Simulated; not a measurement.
# Molecular dynamics of Rb$_{3}$Nb$_{2}$Br$_{9}$

Input:

```yaml
accuracy: low
crystal:
  lattice:
    - [7.7101687956, 0.0, 0.0]
    - [-3.8550843978, 6.6772016128, 0.0]
    - [0.0, 0.0, 16.012973927]
  atoms:
    - { symbol: Rb, position: [0.37357541, 0.6601808, 0.08139244] }
    - { symbol: Rb, position: [0.61823743, 0.30830951, 0.58693601] }
    - { symbol: Rb, position: [0.29005435, 0.59536822, 0.41323993] }
    - { symbol: Rb, position: [0.60216487, 0.26660585, 0.88999946] }
    - { symbol: Rb, position: [0.05440921, 0.01346926, 0.24053637] }
    - { symbol: Rb, position: [-0.10481817, -0.0409349, 0.76277855] }
    - { symbol: Nb, position: [0.31195977, 0.64203025, 0.83711997] }
    - { symbol: Nb, position: [0.66864087, 0.32474325, 0.33068568] }
    - { symbol: Nb, position: [0.30842605, 0.63811256, 0.67861627] }
    - { symbol: Nb, position: [0.66402339, 0.3279188, 0.16540741] }
    - { symbol: Br, position: [0.85990374, 0.68210233, 0.09415822] }
    - { symbol: Br, position: [0.12463029, 0.72188907, 0.55373726] }
    - { symbol: Br, position: [0.33093433, 0.16336896, 0.07961038] }
    - { symbol: Br, position: [0.13839628, 0.27364022, 0.62045532] }
    - { symbol: Br, position: [0.83583618, 0.22775126, 0.06210286] }
    - { symbol: Br, position: [0.61318425, 0.87215775, 0.60250854] }
    - { symbol: Br, position: [0.34493138, 0.0896787, 0.41753785] }
    - { symbol: Br, position: [0.1441881, 0.745794, 0.93063363] }
    - { symbol: Br, position: [0.81486482, 0.65958848, 0.40367751] }
    - { symbol: Br, position: [0.64969251, 0.8395683, 0.92372398] }
    - { symbol: Br, position: [0.87844168, 0.19741618, 0.41979067] }
    - { symbol: Br, position: [0.22015607, 0.31056798, 0.90963522] }
    - { symbol: Br, position: [0.49613183, 0.97389505, 0.23910686] }
    - { symbol: Br, position: [0.537585, 0.51076311, 0.75311967] }
    - { symbol: Br, position: [-9.852e-05, 0.44139121, 0.2508379] }
    - { symbol: Br, position: [0.29698909, -0.03991333, 0.75208072] }
    - { symbol: Br, position: [0.48585645, 0.47357945, 0.25937428] }
    - { symbol: Br, position: [0.95102464, 0.48468223, 0.75209601] }
basis:
  ecutwfc: 420.0
kpoints:
  mp_grid: { grid: [1, 1, 1] }
hamiltonian:
  xc: pbe
scf:
  occupations: { method: fermi_dirac, width: 0.05 }
  lower_state_search: "off"
md:
  timestep: 3
  n_steps: 400
  ensemble: nve
  temperature: 1440.0
  initial_velocities: maxwell_boltzmann
  seed: 348746
```

Launched with:

```bash
$ dft run input.yaml --threads 2 --pin off --max-ram 5120MiB --backend cpu --events-out ev --progress --plain --runs-dir out
```

It goes on from the last frame of an earlier run, with new velocities.

Output, in part (step lines):

```
md step     0: t =     0.00 fs  T =  1440.0 K  F+E_penalty+E_count = -87939.98560593 eV  E_kin = 5.025629 eV  conserved = -87934.95997717 eV  (14 SCF iters)
md step     1: t =     3.00 fs  T =  1468.4 K  F+E_penalty+E_count = -87940.08538481 eV  E_kin = 5.124838 eV  conserved = -87934.96054656 eV  (14 SCF iters)
md step     2: t =     6.00 fs  T =  1479.3 K  F+E_penalty+E_count = -87940.12347421 eV  E_kin = 5.162847 eV  conserved = -87934.96062684 eV  (13 SCF iters)
md step     3: t =     9.00 fs  T =  1472.1 K  F+E_penalty+E_count = -87940.09786126 eV  E_kin = 5.137615 eV  conserved = -87934.96024618 eV  (13 SCF iters)
md step     4: t =    12.00 fs  T =  1448.2 K  F+E_penalty+E_count = -87940.01369242 eV  E_kin = 5.054178 eV  conserved = -87934.95951453 eV  (13 SCF iters)
md step     5: t =    15.00 fs  T =  1410.6 K  F+E_penalty+E_count = -87939.88169483 eV  E_kin = 4.923110 eV  conserved = -87934.95858483 eV  (7 SCF iters)
md step     6: t =    18.00 fs  T =  1363.4 K  F+E_penalty+E_count = -87939.71590833 eV  E_kin = 4.758299 eV  conserved = -87934.95760938 eV  (6 SCF iters)
md step     7: t =    21.00 fs  T =  1310.8 K  F+E_penalty+E_count = -87939.53139968 eV  E_kin = 4.574699 eV  conserved = -87934.95670043 eV  (6 SCF iters)
[... lines left out ...]
md step   400: t =  1200.00 fs  T =  1169.4 K  F+E_penalty+E_count = -87939.03746040 eV  E_kin = 4.081344 eV  conserved = -87934.95611667 eV  (14 SCF iters)
```

The steps, from the saved trajectory:

```json
{"time (fs)": "0", "T (K)": "1440", "potential energy less start (eV)": "0.000", "conserved less start (meV/atom)": "0.00"}
{"time (fs)": "39", "T (K)": "1071", "potential energy less start (eV)": "1.295", "conserved less start (meV/atom)": "0.20"}
{"time (fs)": "78", "T (K)": "1159", "potential energy less start (eV)": "0.983", "conserved less start (meV/atom)": "0.12"}
{"time (fs)": "117", "T (K)": "1158", "potential energy less start (eV)": "0.988", "conserved less start (meV/atom)": "0.17"}
{"time (fs)": "156", "T (K)": "1343", "potential energy less start (eV)": "0.341", "conserved less start (meV/atom)": "0.15"}
{"time (fs)": "195", "T (K)": "1307", "potential energy less start (eV)": "0.469", "conserved less start (meV/atom)": "0.13"}
{"time (fs)": "234", "T (K)": "1118", "potential energy less start (eV)": "1.127", "conserved less start (meV/atom)": "0.12"}
{"time (fs)": "273", "T (K)": "1161", "potential energy less start (eV)": "0.977", "conserved less start (meV/atom)": "0.11"}
{"time (fs)": "312", "T (K)": "1304", "potential energy less start (eV)": "0.479", "conserved less start (meV/atom)": "0.13"}
{"time (fs)": "351", "T (K)": "1359", "potential energy less start (eV)": "0.285", "conserved less start (meV/atom)": "0.12"}
{"time (fs)": "390", "T (K)": "1135", "potential energy less start (eV)": "1.068", "conserved less start (meV/atom)": "0.14"}
{"time (fs)": "429", "T (K)": "1240", "potential energy less start (eV)": "0.703", "conserved less start (meV/atom)": "0.14"}
{"time (fs)": "468", "T (K)": "1233", "potential energy less start (eV)": "0.725", "conserved less start (meV/atom)": "0.14"}
{"time (fs)": "507", "T (K)": "1058", "potential energy less start (eV)": "1.339", "conserved less start (meV/atom)": "0.18"}
{"time (fs)": "546", "T (K)": "1304", "potential energy less start (eV)": "0.476", "conserved less start (meV/atom)": "0.09"}
{"time (fs)": "585", "T (K)": "1085", "potential energy less start (eV)": "1.244", "conserved less start (meV/atom)": "0.20"}
{"time (fs)": "624", "T (K)": "1081", "potential energy less start (eV)": "1.259", "conserved less start (meV/atom)": "0.15"}
{"time (fs)": "663", "T (K)": "1377", "potential energy less start (eV)": "0.222", "conserved less start (meV/atom)": "0.06"}
{"time (fs)": "702", "T (K)": "1118", "potential energy less start (eV)": "1.126", "conserved less start (meV/atom)": "0.13"}
{"time (fs)": "741", "T (K)": "1047", "potential energy less start (eV)": "1.378", "conserved less start (meV/atom)": "0.23"}
{"time (fs)": "780", "T (K)": "1669", "potential energy less start (eV)": "-0.800", "conserved less start (meV/atom)": "0.04"}
{"time (fs)": "819", "T (K)": "1419", "potential energy less start (eV)": "0.077", "conserved less start (meV/atom)": "0.06"}
{"time (fs)": "858", "T (K)": "977", "potential energy less start (eV)": "1.620", "conserved less start (meV/atom)": "0.13"}
{"time (fs)": "897", "T (K)": "909", "potential energy less start (eV)": "1.859", "conserved less start (meV/atom)": "0.22"}
{"time (fs)": "936", "T (K)": "1403", "potential energy less start (eV)": "0.131", "conserved less start (meV/atom)": "0.11"}
{"time (fs)": "975", "T (K)": "1331", "potential energy less start (eV)": "0.386", "conserved less start (meV/atom)": "0.13"}
{"time (fs)": "1014", "T (K)": "1040", "potential energy less start (eV)": "1.400", "conserved less start (meV/atom)": "0.19"}
{"time (fs)": "1053", "T (K)": "1062", "potential energy less start (eV)": "1.323", "conserved less start (meV/atom)": "0.16"}
{"time (fs)": "1092", "T (K)": "1594", "potential energy less start (eV)": "-0.538", "conserved less start (meV/atom)": "0.01"}
{"time (fs)": "1131", "T (K)": "1047", "potential energy less start (eV)": "1.376", "conserved less start (meV/atom)": "0.16"}
{"time (fs)": "1170", "T (K)": "1077", "potential energy less start (eV)": "1.269", "conserved less start (meV/atom)": "0.08"}
```

The run went to its last step. The conserved energy stayed within 0.24 meV per atom of its start (net change 0.14 meV per atom), so the integration is sound. A run of 1.2 ps of so small a system gives no equilibrium averages. Limits of this set-up: coarse k mesh, low accuracy level.

Mean squared displacements from the first frame to the last, about the centre of mass: Rb 0.31 Å², Nb 0.08 Å², Br 0.36 Å².

Last frame:

```xyz
28
Lattice="7.7102 0.0000 0.0000 -3.8551 6.6772 0.0000 0.0000 0.0000 16.0130" Properties=species:S:1:pos:R:3
Rb -0.377 4.103 1.090
Rb 3.788 2.170 9.495
Rb -0.086 4.276 7.060
Rb 3.904 2.156 14.714
Rb -0.043 0.016 3.999
Rb -0.416 -0.506 11.845
Nb 0.264 4.471 13.435
Nb 3.780 2.137 5.038
Nb 0.066 4.181 10.735
Nb 3.840 2.284 2.474
Br 3.446 4.540 1.044
Br -2.263 4.938 9.412
Br 2.821 0.458 1.191
Br 0.432 2.009 9.407
Br 6.102 1.288 1.800
Br 1.746 5.518 9.452
Br 2.237 0.931 6.726
Br -2.310 5.095 14.777
Br 3.294 4.575 6.369
Br 1.510 6.015 14.795
Br 5.910 1.477 6.665
Br 0.521 2.233 14.649
Br -0.031 6.035 4.086
Br 2.148 3.393 12.056
Br -1.978 3.413 4.197
Br 3.027 -0.473 11.994
Br 1.608 2.772 3.877
Br 5.818 3.014 12.024
```

The run took 17 min on 2 threads of Intel(R) Xeon(R) Platinum 8488C (Sapphire Rapids), on a shared host, peak memory 0.89 GiB.
